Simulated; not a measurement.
**Ru(111) (Fm-3m bulk, slab 7 Å thick) with one Zr in place of Ru in a 2 × 2 cell: simulated STM**

The task: relax Ru(111) (Fm-3m bulk, slab 7 Å thick) with one Zr in place of Ru in a 2 × 2 cell and compute the vacuum tail of its states by energy, as an STM tip samples it.

Method: DFT PBE, scalar-relativistic, plane waves, PAW.

### Step 1. The starting structure

It takes space group P3m1 (No. 156, trigonal). Conventional cell: a = 5.416 Å, b = 5.416 Å, c = 24.634 Å, α = 90.00°, β = 90.00°, γ = 120.00°. Ru (site symmetry 3m) is surrounded by 9 Ru at 2.71 Å. Ru (site symmetry m) is surrounded by 9 Ru at 2.71 Å. Around Ru (site symmetry m) lie 12 Ru at 2.71 Å. Around Ru (site symmetry 3m) lie 12 Ru at 2.71 Å. Around Ru (site symmetry m) lie 11 Ru at 2.71 Å and 1 Zr at 2.71 Å. Zr (site symmetry 3m) is surrounded by 9 Ru at 2.71 Å. Ru (site symmetry m) is surrounded by 7 Ru at 2.71 Å and 2 Zr at 2.71 Å.

Structure file:

```
Ru Zr
1.0
     5.41644    0.00000    0.00000
    -2.70822    4.69077    0.00000
     0.00000    0.00000   24.63375
Ru Zr
15 1
Direct
  0.33333 0.16667 0.36535
  0.33333 0.66667 0.36535
  0.83333 0.16667 0.36535
  0.83333 0.66667 0.36535
  0.16667 0.33333 0.45512
  0.16667 0.83333 0.45512
  0.66667 0.33333 0.45512
  0.66667 0.83333 0.45512
  0.00000 0.00000 0.54488
  0.00000 0.50000 0.54488
  0.50000 0.00000 0.54488
  0.50000 0.50000 0.54488
  0.33333 0.66667 0.63465
  0.83333 0.16667 0.63465
  0.83333 0.66667 0.63465
  0.33333 0.16667 0.63465
```

Slab cut from the bulk at the bulk's listed lattice constants, lower half held.

### Step 2. Relaxing the atoms

input.yaml

```yaml
crystal:
  lattice:
    - [5.41643794, 0.0, 0.0]
    - [-2.70821898, 4.69077286, 0.0]
    - [0.0, 0.0, 24.6337548251]
  atoms:
    - { symbol: Ru, position: [0.333333335, 0.166666665, 0.3653523413] }
    - { symbol: Ru, position: [0.333333335, 0.666666665, 0.3653523413] }
    - { symbol: Ru, position: [0.833333335, 0.166666665, 0.3653523413] }
    - { symbol: Ru, position: [0.833333335, 0.666666665, 0.3653523413] }
    - { symbol: Ru, position: [0.166666665, 0.333333335, 0.4551174504] }
    - { symbol: Ru, position: [0.166666665, 0.833333335, 0.4551174504] }
    - { symbol: Ru, position: [0.666666665, 0.333333335, 0.4551174504] }
    - { symbol: Ru, position: [0.666666665, 0.833333335, 0.4551174504] }
    - { symbol: Ru, position: [0.0, 0.0, 0.5448825496] }
    - { symbol: Ru, position: [0.0, 0.5, 0.5448825496] }
    - { symbol: Ru, position: [0.5, 0.0, 0.5448825496] }
    - { symbol: Ru, position: [0.5, 0.5, 0.5448825496] }
    - { symbol: Zr, position: [0.333333335, 0.166666665, 0.6346476587] }
    - { symbol: Ru, position: [0.333333335, 0.666666665, 0.6346476587] }
    - { symbol: Ru, position: [0.833333335, 0.166666665, 0.6346476587] }
    - { symbol: Ru, position: [0.833333335, 0.666666665, 0.6346476587] }
basis:
  ecutwfc: 420.0
  fft_grid_basis: typed
kpoints:
  mp_grid: { grid: [6, 6, 1] }
hamiltonian:
  xc: pbe
  pseudopotentials: { kind: paw }
scf:
  occupations: { method: gaussian, width: 0.1 }
output:
  forces: true
  eigenvalues: true
efield:
  axis: 3
  dipole_correction: true
  ramp_width: 0.04
relax:
  adjacent_minimum: "off"
  f_tol: 0.04
  max_steps: 40
  constraints: [{ sites: [0, 1, 2, 3, 4, 5, 6, 7] }]
```

Started as:

```
$ dft run input.yaml --threads 4 --pin off --max-ram 8847MiB --backend cpu --events-out ev --progress --plain --runs-dir out
```

Log:

```text
Warning: RAYON_NUM_THREADS=4 ignored (pool sized by the plan → 4); use --threads N
Engine: dft, aarch64-unknown-linux-gnu
Pseudopotentials: kind: paw
Pseudopotential: Ru, paw, valence charge 16, recommended cutoff 420 eV (normal), Ru.paw
Pseudopotential: Zr, paw, valence charge 12, recommended cutoff 420 eV (normal), Zr.paw
Functional definition: PBE
  parameter kappa = 0.804
  parameter beta = 0.06672455060314922
  exchange = pbe_x(kappa = kappa, mu = beta*pi^2/3)
  correlation = pbe_c(beta = beta)
Crystal: 16 atoms, lattice volume = 625.877 Å³
Basis set: ecut = 420 eV, 12161 PW (Γ), exchange–correlation on 80×80×360 points (8 copies of the dense FFT grid, shifted against one another)
Bands: 152, of which v1, the nominal top of the filled ones, is band 126 counted from 1 (125 counted from 0)
Symmetry: 6 space group operations
Space group: P3m1 (ITA 156), of the structure as read, at distance tolerance 8.6e-5 Å
k-points: 7 of 36 (time reversal used)
Non-local potential: Ru, projectors of the file, l = 0: 3, l = 1: 2, l = 2: 2, l = 3: 1
Non-local potential: Zr, projectors of the file, l = 0: 3, l = 1: 2, l = 2: 2, l = 3: 2
PAW form: soft (Blöchl's): semilocal exchange-correlation on the pseudo side does not see the compensation charge
PAW one-centre angular grid: Ru, 590 points (default); XC on 64 Gauss nodes
PAW one-centre angular grid: Zr, 590 points (default); XC on 64 Gauss nodes
Initial density: superposition of atomic densities (neutral atoms: chi_scale 0, normalization atom), corrected by the library's trained network
Initial wavefunctions: pseudopotential atomic-orbital guess
Functional: x = pbe(κ = 0.804, μ = 0.2195149727645171), c = pbe(β = 0.06672455060314922)
SCF iter   1: F=—  HF=-92355.853212 eV  |F-HF|=—  |Δ(HF+E_count)|=         —  Δρ=7.28e-3  dr2=1.68e0  ethr=1.77e-3  p=0.041 e·Å  D=1.20e-2 V/Å  ΔV_dip=-0.30 eV  dr2_dipole=1.40e-1  V_vac-E_F(+/−)=4.55/4.85 eV  ⟨swp⟩=7.7  Hψ=4538  notcnv=0
efield: sawtooth ramp at fractional position 0.9800 (placed from the atoms, in the widest stretch of the axis that holds none; the zero of the levels goes with the place), width 0.0400; the density the first Hamiltonian is built on has a dipole p = 0.041 e·Å; the dipole correction subtracts the counter field D = 1.20e-2 V/Å, which shifts the + side's vacuum level by -0.30 eV against the − side's; the planar-averaged density in the ramp window peaks in size at 3.8e-6 e/Å³
preconditioner: auto → LDOS  [metal: Δε(μ)=0.024 eV  Ē_g=4.172 eV  σ=0.100 eV  W_gap=0.13  n_scr=126 (ndim 8)  ℏωp=16.5 eV  f_vac=0.580  D(μ)=21.88/eV (n_scr^D=162)  β→1.0]
SCF iter   2: F=—  HF=-92355.826488 eV  |F-HF|=—  |Δ(HF+E_count)|=   2.67e-2  Δρ=3.33e-3  dr2=2.79e-1  ethr=6.67e-4  p=0.044 e·Å  D=1.27e-2 V/Å  ΔV_dip=-0.31 eV  dr2_dipole=5.49e-2  V_vac-E_F(+/−)=4.66/4.98 eV  ⟨swp⟩=1.6  Hψ=1242  notcnv=0  defer=52
SCF iter   3: F=—  HF=-92355.813211 eV  |F-HF|=—  |Δ(HF+E_count)|=   1.33e-2  Δρ=7.70e-4  dr2=1.35e-2  ethr=1.11e-4  p=0.048 e·Å  D=1.38e-2 V/Å  ΔV_dip=-0.34 eV  dr2_dipole=1.12e-4  V_vac-E_F(+/−)=4.68/5.02 eV  ⟨swp⟩=2.0  Hψ=1356  notcnv=0  defer=52
SCF iter   4: F=—  HF=-92355.813348 eV  |F-HF|=—  |Δ(HF+E_count)|=   1.37e-4  Δρ=2.71e-4  dr2=3.20e-3  ethr=5.38e-6  p=0.045 e·Å  D=1.31e-2 V/Å  ΔV_dip=-0.32 eV  dr2_dipole=4.27e-4  V_vac-E_F(+/−)=4.70/5.03 eV  ⟨swp⟩=2.9  Hψ=1647  notcnv=0  defer=40
SCF iter   5: F=—  HF=-92355.813187 eV  |F-HF|=—  |Δ(HF+E_count)|=   1.61e-4  Δρ=9.62e-5  dr2=2.97e-4  ethr=1.27e-6  p=0.045 e·Å  D=1.30e-2 V/Å  ΔV_dip=-0.32 eV  dr2_dipole=1.31e-4  V_vac-E_F(+/−)=4.71/5.04 eV  ⟨swp⟩=2.0  Hψ=1420  notcnv=0  defer=28
SCF iter   6: F=-92355.813184 eV  HF=-92355.813198 eV  |F-HF|=1.38e-5  |Δ(HF+E_count)|=   1.17e-5  Δρ=3.22e-5  dr2=2.56e-5  ethr=1.59e-8  p=0.044 e·Å  D=1.28e-2 V/Å  ΔV_dip=-0.32 eV  dr2_dipole=5.10e-6  V_vac-E_F(+/−)=4.72/5.04 eV  ⟨swp⟩=11.1  Hψ=5375  notcnv=0
SCF 1 converged in 6 iterations: F = -92355.813184 eV  dr2 = 2.56e-5
relax step   1: F+E_penalty+E_count = -92355.81318444 eV  Δ(F+E_penalty+E_count) = +0.000e0 eV  max|allowed force component| = 1.600e0 eV/Å  Δτ_max = 0.0000 Å  (6 SCF iters, dr2 threshold 4.00e-5 eV, accepted)
[... 13 lines left out ...]
relax step   2: F+E_penalty+E_count = -92356.11025287 eV  Δ(F+E_penalty+E_count) = -2.971e-1 eV  max|allowed force component| = 3.406e-1 eV/Å  Δτ_max = 0.1975 Å  (7 SCF iters, dr2 threshold 1.00e-4 eV, accepted)
[... 11 lines left out ...]
relax step   3: F+E_penalty+E_count = -92356.13574495 eV  Δ(F+E_penalty+E_count) = -2.549e-2 eV  max|allowed force component| = 1.464e-1 eV/Å  Δτ_max = 0.1038 Å  (7 SCF iters, dr2 threshold 7.25e-6 eV, accepted)
[... 11 lines left out ...]
relax step   4: F+E_penalty+E_count = -92356.14066462 eV  Δ(F+E_penalty+E_count) = -4.920e-3 eV  max|allowed force component| = 5.312e-2 eV/Å  Δτ_max = 0.0422 Å  (8 SCF iters, accepted)
[... 9 lines left out ...]
relax step   5: F+E_penalty+E_count = -92356.14098022 eV  Δ(F+E_penalty+E_count) = -3.156e-4 eV  max|allowed force component| = 1.494e-3 eV/Å  Δτ_max = 0.0036 Å  (6 SCF iters, accepted)
SCF converged after 6 iterations
Free energy (F): -92356.140980 eV
Harris-Foulkes:  -92356.140980 eV  (|F-HF|=2.03e-8)
Internal energy: -92356.031911 eV  (E = F + TS)
E sigma→0 (E₀):  -92356.086445 eV
Entropy (-TS):   -0.109070 eV (-6.817 meV/atom)
Fermi energy:    5.131982 eV
Dipole field:    D = 0.025740 V/Å  (p = 0.089029 e·Å, saw-weighted, corrected)
Work function:   Φ+ = 4.4528 eV   Φ− = 5.0869 eV
Levels:          The Fermi level and band energies are counted from a zero that moves with the ramp; work functions are not
--- Per-component energies (eV) ---
  E_band       = -5328.286780
  E_kinetic    = 8029.412269
  E_local      = -414501.044632  (includes V_loc(G=0)·N_el)
  E_nonlocal   = 5234.908784
  E_hartree    = 201539.692176
  E_xc         = -3006.259229
  E_vxc        = -3760.374137  (∫ρ·V_xc dr)
  E_paw        = -54868.162347  (= ΣΔE_a)
  E_vpaw       = -3410.978111  (= ΣTr[D̂ρ^β])
  E_aug_tail   = -0.002748  (compensation charges beyond the density's cutoff)
  E_efield     = 0.001146  (sawtooth field / dipole correction)
  E_vefield    = 0.415245  (∫n·V_field dr)
  E_ewald      = 165215.422671
  E_smearing   = -0.109070  (= −TS)
  E_closure    = -0.000000  (closes the sum)
  Σ components = -92356.140980   (vs F -92356.140980, Δ=0.00e0)
--- Forces (eV/Å), atoms counted from 1 ---
  atom   1  Ru    -0.00000000     0.00000000     0.97718833
  atom   2  Ru     0.01353285     0.00781320     0.81510382
  atom   3  Ru     0.00000000    -0.01562639     0.81510382
  atom   4  Ru    -0.01353285     0.00781320     0.81510382
  atom   5  Ru     0.09315715    -0.05378431    -0.85280498
  atom   6  Ru    -0.00000000     0.10756861    -0.85280498
  atom   7  Ru    -0.09315715    -0.05378431    -0.85280498
  atom   8  Ru     0.00000000    -0.00000000    -0.86036587
  atom   9  Ru    -0.00111126    -0.00064159    -0.00149414
  atom  10  Ru    -0.00000000     0.00000000     0.00145011
  atom  11  Ru     0.00111126    -0.00064159    -0.00149414
  atom  12  Ru    -0.00000000     0.00128318    -0.00149414
  atom  13  Zr    -0.00000000     0.00000000    -0.00003237
  atom  14  Ru    -0.00032683    -0.00018870    -0.00022576
  atom  15  Ru    -0.00000000     0.00037739    -0.00022576
  atom  16  Ru     0.00032683    -0.00018870    -0.00022576
  max |Σ_I F_I| component: 2.30e-5 eV/Å
--- Band table (eV; the first three rows and the last of 7) ---
  k-point 0: bands = ["-67.8909", "-67.7995", "-67.7641", "-67.7338", "-67.7338", "-67.6886", "-67.6417", "-67.6417", "-67.5068", "-67.4204", "-67.3850", "-67.3850", "-67.3059", "-67.2302", "-67.2302", "-43.6142", "-38.2410", "-38.2410", "-38.2163", "-38.1820", "-38.1820", "-38.1616", "-38.1166", "-37.9194", "-37.8891", "-37.8891", "-37.8500", "-37.7160", "-37.6947", "-37.6947", "-37.6396", "-37.6396", "-37.6338", "-37.6302", "-37.5959", "-37.5959", "-37.5188", "-37.5188", "-37.5064", "-37.5046", "-37.4370", "-37.4370", "-37.4082", "-37.3498", "-37.3489", "-37.3489", "-37.3338", "-37.3338", "-37.3272", "-37.3272", "-37.2425", "-37.2425", "-37.2347", "-37.2347", "-37.2252", "-37.2102", "-37.0677", "-37.0677", "-37.0048", "-36.9969", "-36.9969", "-21.8152", "-21.6152", "-21.6152", "-2.0939", "-0.9220", "-0.7168", "-0.6825", "-0.6825", "-0.4503", "-0.3852", "-0.3852", "-0.3417", "-0.2386", "-0.2386", "-0.2217", "-0.0952", "0.2327", "0.2327", "0.2720", "0.6090", "0.6090", "0.6362", "0.9461", "1.0213", "1.0213", "2.0266", "2.0875", "2.0875", "2.4545", "2.4806", "2.4806", "2.5295", "2.6583", "2.6583", "2.7516", "2.7696", "2.7696", "2.8200", "2.9672", "2.9672", "3.2728", "3.2728", "3.4012", "3.6314", "3.6314", "3.7579", "3.7579", "3.8794", "3.9966", "4.1645", "4.1645", "4.3669", "4.3669", "4.6083", "4.9763", "4.9763", "5.0379", "5.2365", "5.2365", "5.3775", "5.6061", "5.6061", "5.6949", "5.6949", "5.8118", "6.0954", "6.1698", "6.1698", "6.2952", "6.2952", "6.4844", "6.5486", "6.5486", "6.6448", "6.7520", "6.7520", "6.7736", "6.9571", "6.9571", "6.9756", "7.2206", "7.2206", "7.2358", "7.3156", "7.3156", "7.3533", "7.6941", "8.0592", "8.0592", "8.9671", "9.2273"]
[... 3 lines left out ...]
--- Relaxed structure (5 steps of the walk, 5 accepted, 0 SCFs on fresh bases) ---
  F+E_penalty+E_count = -92356.14098022 eV   max|allowed force component| = 1.494e-3 eV/Å
  atoms:
    - { symbol: Ru, position: [0.3333333333333334, 0.16666666666666666, 0.36535234130000005] }
    - { symbol: Ru, position: [0.3333333333333334, 0.6666666666666666, 0.36535234130000005] }
    - { symbol: Ru, position: [0.8333333333333333, 0.16666666666666657, 0.36535234130000005] }
    - { symbol: Ru, position: [0.8333333333333335, 0.6666666666666666, 0.36535234130000005] }
    - { symbol: Ru, position: [0.16666666666666666, 0.33333333333333337, 0.45511745040000007] }
    - { symbol: Ru, position: [0.16666666666666663, 0.8333333333333334, 0.45511745040000007] }
    - { symbol: Ru, position: [0.6666666666666666, 0.33333333333333337, 0.45511745040000007] }
    - { symbol: Ru, position: [0.6666666666666667, 0.8333333333333333, 0.45511745040000007] }
    - { symbol: Ru, position: [-0.0013958267840217674, -0.000697913392010921, 0.5431261812305499] }
    - { symbol: Ru, position: [5.551115123125783e-17, 0.5, 0.5460325135918841] }
    - { symbol: Ru, position: [0.5006979133920109, -0.0006979133920109209, 0.5431261812305499] }
    - { symbol: Ru, position: [0.5006979133920109, 0.5013958267840217, 0.5431261812305499] }
    - { symbol: Zr, position: [0.3333333333333334, 0.16666666666666666, 0.6451526851003169] }
    - { symbol: Ru, position: [0.3300838620548319, 0.6650419310274158, 0.6310468289204807] }
    - { symbol: Ru, position: [0.8349580689725841, 0.16991613794516802, 0.6310468289204807] }
    - { symbol: Ru, position: [0.8349580689725842, 0.6650419310274159, 0.6310468289204807] }
```

Wall time 1.8 min (4 threads of Arm Neoverse V2, shared host); peak memory 2.2 GiB.

Relaxation path:

```
step  energy from step 1 (eV/cell)  largest force component (eV/Å)
   1                        0.0000                          1.6000
   2                       -0.2971                          0.3406
   3                       -0.3226                          0.1464
   4                       -0.3275                          0.0531
   5                       -0.3278                          0.0015
```

Step 1 is the start.

A dipole layer in the vacuum cancels the field that periodic copies would set up if the slab's two faces differ.

Atoms 1, 2, 3, 4, 5, 6, 7, 8 (counted from 1; the input counts from 0) are held at their places.

This gives work function 4.45 eV (top face), 5.09 eV (bottom face); dipole along +c 0.089 e·Å per cell.

(Part 1 of 2 ends here.)
